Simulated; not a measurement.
# Ta3N5: field gradients as cell or settings change, part 3 of 4

More tests of how the quadrupolar parameters of Ta3N5 respond to changes of cell, atoms or settings. The cell is a deposited structure from the Crystallography Open Database (COD). Its positions were relaxed in an earlier run. Planned: ions relaxed at fixed cell; a check of ecutrho_ratio; functional r2SCAN at the relaxed positions; z stretched by -3 %, ions relaxed.

DFT, PBE, plane-wave PAW, default files, scalar-relativistic, frozen cores, as far as a step names no other.

### 4 Functional r2SCAN at the relaxed positions

The input, input.yaml:

```yaml
crystal:
  lattice:
    - [1.9431, -5.1059, 0.0]
    - [1.9431, 5.1059, 0.0]
    - [0.0, 0.0, 10.2624]
  atoms:
    - { symbol: Ta, position: [0.801666656, 0.198333344, 0.75] }
    - { symbol: Ta, position: [0.198333344, 0.801666656, 0.25] }
    - { symbol: Ta, position: [0.8662592715, 0.1337407285, 0.0596729627] }
    - { symbol: Ta, position: [0.1337407285, 0.8662592715, 0.5596729627] }
    - { symbol: Ta, position: [0.1337407285, 0.8662592715, 0.9403270373] }
    - { symbol: Ta, position: [0.8662592715, 0.1337407285, 0.4403270373] }
    - { symbol: "N", position: [0.2363285844, 0.7636714156, 0.75] }
    - { symbol: "N", position: [0.7636714156, 0.2363285844, 0.25] }
    - { symbol: "N", position: [0.9530199981, 0.0469800019, 0.6200413423] }
    - { symbol: "N", position: [0.0469800019, 0.9530199981, 0.1200413423] }
    - { symbol: "N", position: [0.0469800019, 0.9530199981, 0.3799586577] }
    - { symbol: "N", position: [0.9530199981, 0.0469800019, 0.8799586577] }
    - { symbol: "N", position: [0.6905137286, 0.3094862714, 0.5733712428] }
    - { symbol: "N", position: [0.3094862714, 0.6905137286, 0.0733712428] }
    - { symbol: "N", position: [0.3094862714, 0.6905137286, 0.4266287572] }
    - { symbol: "N", position: [0.6905137286, 0.3094862714, 0.9266287572] }
kpoints:
  mp_grid: { grid: [8, 8, 3] }
scf:
  occupations: { method: fermi_dirac, width: 0.02 }
hamiltonian:
  xc: r2scan
  pseudopotentials: { kind: paw, frozen_core: stored }
output:
  forces: true
  stress: true
  populations: true
  efg: { quadrupole_moments_barn: { Ta: 3.17, "N": 0.02044 } }
```

The run is started by

```console
$ dft run input.yaml --threads 4 --pin off --max-ram 8192MiB --backend cpu --events-out ev --progress --plain --runs-dir out
```

Log:

```text
Warning: RAYON_NUM_THREADS=4 ignored (pool sized by the plan → 4); use --threads N
Ta: output.efg is read without spin–orbit coupling, which moves field gradients at and beside such atoms by some per cent and up to a factor of two; PAW files take it under magnetization.noncollinear and magnetization.spin_orbit
Engine: dft, x86_64-unknown-linux-gnu
Pseudopotentials: kind: paw
Pseudopotential: Ta, paw, valence charge 13, recommended cutoff 500 eV (meta_gga), Ta.paw
Pseudopotential: N, paw, valence charge 5, recommended cutoff 500 eV (meta_gga), N.paw
Functional definition: r2SCAN
  parameter k0 = 0.174
  parameter k1 = 0.065
  parameter a1 = 4.9479
  exchange = r2scan_x(k0 = k0, k1 = k1, a1 = a1)
  correlation = r2scan_c
Crystal: 16 atoms, lattice volume = 203.632 Å³
Basis set: ecut = 500 eV, 5109 PW (Γ), exchange–correlation on 160×160×300 points (64 copies of the dense FFT grid, shifted against one another)
Bands: 80, of which v1, the nominal top of the filled ones, is band 64 counted from 1 (63 counted from 0)
Symmetry: 8 space group operations
Space group: Cmcm (ITA 63), of the structure as read, at distance tolerance 5.9e-5 Å
k-points: 42 of 192
Non-local potential: Ta, projectors of the file, l = 0: 3, l = 1: 2, l = 2: 2, l = 3: 1
Non-local potential: N, projectors of the file, l = 0: 2, l = 1: 2, l = 2: 1
PAW form: soft (Blöchl's): semilocal exchange-correlation on the pseudo side does not see the compensation charge
PAW frozen core: Ta, as the file was generated: the input asks for it (`frozen_core: stored`)
PAW frozen core: N, as the file was generated: the input asks for it (`frozen_core: stored`)
PAW one-centre angular grid: Ta, 590 points (default); XC on 160 Gauss nodes
PAW one-centre angular grid: N, 302 points (default); XC on 160 Gauss nodes
Initial density: superposition of atomic densities (neutral atoms: chi_scale 0, normalization atom), corrected by the library's trained network
Initial wavefunctions: pseudopotential atomic-orbital guess
Functional: x = r2scan, c = r2scan; τ floored in thin density (d = 2e-4 eV/Å³)
SCF iter   1: F=—  HF=-63534.214464 eV  |F-HF|=—  |Δ(HF+E_count)|=         —  Δρ=1.24e-2  dr2=3.29e-1  dr2_τ=1.47e0  ethr=1.77e-3  ⟨swp⟩=7.2  Hψ=12903  notcnv=0  defer=105
preconditioner: auto → Resta (q_TF=auto, 2.525 Å⁻¹)  ε∞=6.4  [insulator: Δε(μ)=1.681 eV  Ē_g=10.060 eV  σ=0.020 eV  W_gap=1.00  n_scr=56 (ndim 8)  ℏωp=23.3 eV  f_vac=0.062  D(μ)=0.00/eV (n_scr^D=0)  ε∞_Penn≈6.4]
SCF iter   2: F=—  HF=-63534.443964 eV  |F-HF|=—  |Δ(HF+E_count)|=   2.29e-1  Δρ=6.70e-3  dr2=4.70e-2  dr2_τ=1.19e-2  ethr=2.57e-4  ⟨swp⟩=2.2  Hψ=5827  notcnv=0  defer=403
SCF iter   3: F=—  HF=-63534.448611 eV  |F-HF|=—  |Δ(HF+E_count)|=   4.65e-3  Δρ=2.41e-3  dr2=7.55e-3  dr2_τ=9.54e-4  ethr=3.67e-5  ⟨swp⟩=2.9  Hψ=4693  notcnv=0  defer=403
SCF iter   4: F=—  HF=-63534.449610 eV  |F-HF|=—  |Δ(HF+E_count)|=   9.99e-4  Δρ=5.38e-4  dr2=5.38e-4  dr2_τ=1.36e-4  ethr=5.90e-6  ⟨swp⟩=2.0  Hψ=4246  notcnv=0  defer=403
SCF iter   5: F=—  HF=-63534.449633 eV  |F-HF|=—  |Δ(HF+E_count)|=   2.34e-5  Δρ=1.87e-4  dr2=8.88e-5  dr2_τ=6.15e-6  ethr=4.20e-7  ⟨swp⟩=2.0  Hψ=4637  notcnv=0  defer=403
SCF iter   6: F=—  HF=-63534.449523 eV  |F-HF|=—  |Δ(HF+E_count)|=   1.11e-4  Δρ=5.38e-5  dr2=8.97e-6  dr2_τ=7.03e-7  ethr=6.94e-8  ⟨swp⟩=2.0  Hψ=4201  notcnv=0  defer=403
SCF iter   7: F=—  HF=-63534.449525 eV  |F-HF|=—  |Δ(HF+E_count)|=   2.44e-6  Δρ=1.59e-5  dr2=7.79e-7  dr2_τ=7.97e-8  ethr=7.01e-9  ⟨swp⟩=2.0  Hψ=4395  notcnv=0  defer=403
SCF iter   8: F=-63534.449525 eV  HF=-63534.449525 eV  |F-HF|=1.19e-8  |Δ(HF+E_count)|=   2.90e-7  Δρ=5.42e-6  dr2=8.78e-8  dr2_τ=1.41e-8  ethr=7.81e-11  ⟨swp⟩=13.3  Hψ=17129  notcnv=0
SCF 1 converged in 8 iterations: F = -63534.449525 eV  dr2 = 8.78e-8
SCF converged after 8 iterations
Free energy (F): -63534.449525 eV
Harris-Foulkes:  -63534.449525 eV  (|F-HF|=1.19e-8)
Internal energy: -63534.449525 eV  (E = F + TS)
E sigma→0 (E₀):  -63534.449525 eV
Fermi energy:    12.526359 eV
--- Per-component energies (eV) ---
  E_band       = -1111.199501
  E_kinetic    = 3507.996684
  E_local      = -7452.951563  (includes V_loc(G=0)·N_el)
  E_nonlocal   = 534.458121
  E_hartree    = 2640.345123
  E_xc         = -1824.680824
  E_vxc        = -2177.142362  (∫ρ·V_xc dr)
  E_paw        = -51826.712258  (= ΣΔE_a)
  E_vpaw       = -918.861963  (= ΣTr[D̂ρ^β])
  E_aug_tail   = 0.000645  (compensation charges beyond the density's cutoff)
  E_vtau       = 114.600288  (kinetic-family band-sum trace: ∫τ·v_τ [+ j·A + Jᵃ·Aᵃ] dr)
  E_ewald      = -9112.905454
  E_smearing   = -0.000000  (= −TS)
  E_closure    = -0.000000  (closes the sum)
  Σ components = -63534.449525   (vs F -63534.449525, Δ=0.00e0)
--- Forces (eV/Å), atoms counted from 1 ---
  atom   1  Ta    -0.00000000    -0.08865081     0.00000000
  atom   2  Ta     0.00000000     0.08865081    -0.00000000
  atom   3  Ta     0.00000000    -0.15199370     0.00541539
  atom   4  Ta    -0.00000000     0.15199370     0.00541539
  atom   5  Ta    -0.00000000     0.15199370    -0.00541539
  atom   6  Ta     0.00000000    -0.15199370    -0.00541539
  atom   7  N     -0.00000000    -0.01448554     0.00000000
  atom   8  N      0.00000000     0.01448554    -0.00000000
  atom   9  N     -0.00000000     0.00021257    -0.21600194
  atom  10  N      0.00000000    -0.00021257    -0.21600194
  atom  11  N      0.00000000    -0.00021257     0.21600194
  atom  12  N     -0.00000000     0.00021257     0.21600194
  atom  13  N     -0.00000000    -0.10530241     0.03275564
  atom  14  N      0.00000000     0.10530241     0.03275564
  atom  15  N      0.00000000     0.10530241    -0.03275564
  atom  16  N     -0.00000000    -0.10530241    -0.03275564
  max |Σ_I F_I| component: 4.16e-17 eV/Å
--- Stress (GPa, compression-positive) ---
        0.331615      -0.000000       0.000000
       -0.000000       0.618237       0.000000
        0.000000       0.000000       0.566970
  P = ⅓ Tr σ = 0.5056 GPa (5.056 kbar)
--- PAW observables at the nuclei: V_zz in 10²¹ V/m², potentials from the cell's mean, atoms counted from 1 ---
  atom   1  Ta V_zz =    -9.796222   η = 0.1286   by run symmetry: allowed   C_q = -750.8830 MHz
            electrostatic potential = -14491.098444 V   contact ρ = none
  atom   2  Ta V_zz =    -9.796222   η = 0.1286   by run symmetry: allowed   C_q = -750.8830 MHz
            electrostatic potential = -14491.098444 V   contact ρ = none
  atom   3  Ta V_zz =    +9.637476   η = 0.6816   by run symmetry: allowed   C_q = +738.7150 MHz
            electrostatic potential = -14491.397299 V   contact ρ = none
  atom   4  Ta V_zz =    +9.637476   η = 0.6816   by run symmetry: allowed   C_q = +738.7150 MHz
            electrostatic potential = -14491.397299 V   contact ρ = none
  atom   5  Ta V_zz =    +9.637476   η = 0.6816   by run symmetry: allowed   C_q = +738.7150 MHz
            electrostatic potential = -14491.397299 V   contact ρ = none
  atom   6  Ta V_zz =    +9.637476   η = 0.6816   by run symmetry: allowed   C_q = +738.7150 MHz
            electrostatic potential = -14491.397299 V   contact ρ = none
  atom   7  N  V_zz =    +0.722812   η = 0.2338   by run symmetry: allowed   C_q = +0.3572 MHz
            electrostatic potential = -521.814405 V   contact ρ = none
  atom   8  N  V_zz =    +0.722812   η = 0.2338   by run symmetry: allowed   C_q = +0.3572 MHz
            electrostatic potential = -521.814405 V   contact ρ = none
  atom   9  N  V_zz =    -2.445394   η = 0.8102   by run symmetry: allowed   C_q = -1.2086 MHz
            electrostatic potential = -522.267455 V   contact ρ = none
  atom  10  N  V_zz =    -2.445394   η = 0.8102   by run symmetry: allowed   C_q = -1.2086 MHz
            electrostatic potential = -522.267455 V   contact ρ = none
  atom  11  N  V_zz =    -2.445394   η = 0.8102   by run symmetry: allowed   C_q = -1.2086 MHz
            electrostatic potential = -522.267455 V   contact ρ = none
  atom  12  N  V_zz =    -2.445394   η = 0.8102   by run symmetry: allowed   C_q = -1.2086 MHz
            electrostatic potential = -522.267455 V   contact ρ = none
  atom  13  N  V_zz =    +0.641761   η = 0.0579   by run symmetry: allowed   C_q = +0.3172 MHz
            electrostatic potential = -522.043273 V   contact ρ = none
  atom  14  N  V_zz =    +0.641761   η = 0.0579   by run symmetry: allowed   C_q = +0.3172 MHz
            electrostatic potential = -522.043273 V   contact ρ = none
  atom  15  N  V_zz =    +0.641761   η = 0.0579   by run symmetry: allowed   C_q = +0.3172 MHz
            electrostatic potential = -522.043273 V   contact ρ = none
  atom  16  N  V_zz =    +0.641761   η = 0.0579   by run symmetry: allowed   C_q = +0.3172 MHz
            electrostatic potential = -522.043273 V   contact ρ = none
--- Band table (eV; the first three rows and the last of 42) ---
  k-point 0: bands = ["-58.3008", "-58.3001", "-58.1111", "-58.1106", "-58.0851", "-58.0848", "-24.3093", "-24.2855", "-24.2576", "-24.1358", "-24.1301", "-24.1287", "-24.1239", "-24.0840", "-23.9579", "-23.9392", "-23.9164", "-23.9147", "-23.9115", "-23.8975", "-23.8870", "-23.8619", "-23.7952", "-23.7735", "-4.6326", "-3.7690", "-3.5842", "-2.9719", "-2.8499", "-2.7590", "-2.2886", "-2.1770", "-1.9778", "-1.9293", "5.8881", "6.2056", "6.5079", "6.6967", "6.7648", "7.0146", "7.0222", "7.1329", "7.2481", "7.3577", "7.3692", "7.4096", "7.7731", "7.8557", "8.2382", "8.3981", "8.7406", "8.7468", "9.0840", "9.3525", "9.9558", "9.9698", "10.3583", "10.5695", "10.6915", "10.7891", "10.8704", "11.1647", "11.3959", "11.6814", "13.5246", "13.7793", "14.1770", "14.5302", "14.8908", "15.0476", "15.2084", "15.6171", "15.8814", "15.9744", "16.0630", "16.1722", "16.5268", "17.5500", "17.5871", "17.8439"]
  k-point 1: bands = ["-58.3006", "-58.3003", "-58.1110", "-58.1107", "-58.0850", "-58.0849", "-24.3025", "-24.2910", "-24.2419", "-24.1930", "-24.1330", "-24.1270", "-24.0908", "-24.0826", "-23.9343", "-23.9325", "-23.9234", "-23.9185", "-23.9075", "-23.8935", "-23.8887", "-23.8754", "-23.7922", "-23.7821", "-4.4993", "-4.1429", "-3.3089", "-3.1001", "-2.7560", "-2.7244", "-2.2465", "-2.0990", "-2.0937", "-1.9644", "6.0681", "6.1992", "6.3681", "6.5986", "6.7453", "6.7953", "6.8764", "7.0137", "7.3312", "7.5070", "7.6286", "7.6298", "7.7021", "7.7276", "8.1111", "8.4464", "8.5824", "8.6678", "9.4428", "9.8051", "9.9597", "10.1255", "10.3584", "10.4464", "10.6353", "10.8250", "11.0315", "11.0539", "11.1539", "11.2658", "13.6036", "13.7280", "14.3865", "14.6180", "14.7664", "14.7977", "15.3550", "15.6364", "15.6999", "15.7531", "16.0669", "16.1429", "16.9659", "17.4247", "17.7426", "17.8041"]
  k-point 2: bands = ["-58.3006", "-58.2999", "-58.1104", "-58.1100", "-58.0855", "-58.0852", "-24.3085", "-24.2894", "-24.2489", "-24.1528", "-24.1392", "-24.1346", "-24.1305", "-24.0848", "-23.9673", "-23.9479", "-23.9290", "-23.9164", "-23.9101", "-23.8971", "-23.8812", "-23.8597", "-23.7943", "-23.7771", "-4.4939", "-3.6297", "-3.4528", "-2.8702", "-2.7642", "-2.6997", "-2.2507", "-2.1744", "-1.9590", "-1.9070", "5.7645", "6.1393", "6.4316", "6.5610", "6.7545", "6.7692", "6.8944", "7.1337", "7.1945", "7.3159", "7.3847", "7.4372", "7.6303", "7.8001", "7.9338", "8.1916", "8.7695", "9.0767", "9.1202", "9.6250", "10.0312", "10.1520", "10.3440", "10.4001", "10.5630", "10.7524", "10.9241", "10.9838", "11.1857", "11.5796", "14.0075", "14.0959", "14.1072", "14.7025", "14.9325", "15.1077", "15.4103", "15.5685", "15.8537", "15.9059", "16.0382", "16.2353", "16.2397", "16.8326", "17.1040", "17.1221"]
  k-point 41: bands = ["-58.3005", "-58.3002", "-58.1024", "-58.1022", "-58.0937", "-58.0935", "-24.3135", "-24.2799", "-24.1629", "-24.1557", "-24.1371", "-24.1286", "-24.1177", "-24.0906", "-23.9990", "-23.9743", "-23.9597", "-23.9458", "-23.8666", "-23.8615", "-23.8525", "-23.8290", "-23.8264", "-23.8143", "-4.0528", "-3.8296", "-3.3986", "-3.2093", "-2.9294", "-2.7804", "-2.5072", "-2.4167", "-1.9831", "-1.9287", "5.9346", "6.1421", "6.2723", "6.3664", "6.5521", "6.7748", "6.8696", "6.8960", "7.3695", "7.5145", "7.5699", "7.7268", "7.9806", "8.0771", "8.7649", "8.9056", "9.1958", "9.3888", "9.5615", "9.6039", "9.6086", "9.6542", "10.0216", "10.1891", "10.2859", "10.3859", "10.5034", "10.5036", "11.0270", "11.2013", "13.4895", "13.8108", "14.5522", "14.8695", "15.0457", "15.0685", "15.3725", "15.8349", "15.9809", "15.9901", "16.1489", "16.4770", "16.4829", "16.7851", "17.4253", "17.7311"]
--- Löwdin populations: 16 sites ---
  site symbol       q [e]
     0     Ta     11.5046
     1     Ta     11.5046
     2     Ta     11.5320
     3     Ta     11.5320
     4     Ta     11.5320
     5     Ta     11.5320
     6      N      5.8796
     7      N      5.8796
     8      N      5.7711
     9      N      5.7711
    10      N      5.7711
    11      N      5.7711
    12      N      5.8606
    13      N      5.8606
    14      N      5.8606
    15      N      5.8606
  spilling = 0.004506 (of n_electrons = 128.000000)
```

Run time: 21 s. Hardware: 4 threads of Intel Xeon 6975P-C (Granite Rapids), shared host; peak memory 1.6 GiB.

The run ends with gap on the mesh 1.56 eV, largest force 0.216 eV/Å, pressure 0.5 GPa.

Against step 2 (V_zz in 10²¹ V/m²):

| site | atoms | V_zz, PBE, rigid cores | V_zz, r2SCAN, rigid cores | η, PBE, rigid cores | η, r2SCAN, rigid cores |
| --- | --- | --- | --- | --- | --- |
| Ta1 | 1, 2 | -9.32 | -9.80 | 0.07 | 0.13 |
| Ta3 | 3, 4, 5, … | 9.59 | 9.64 | 0.65 | 0.68 |
| N7 | 7, 8 | 0.82 | 0.72 | 0.21 | 0.23 |
| N9 | 9, 10, 11, … | -2.45 | -2.45 | 0.76 | 0.81 |
| N13 | 13, 14, 15, … | 0.68 | 0.64 | 0.04 | 0.06 |

The sizes of the gradients above 0.15 moved by 5 % in the median, 12 % at the site that moves most (small gradients counted from 0.15; N7, 0.82 to 0.72). The cutoff follows the datasets, from 420 to 500 eV. With rigid cores the core electrons don't respond to the crystal's field.

(Part 3 of 4 ends here.)
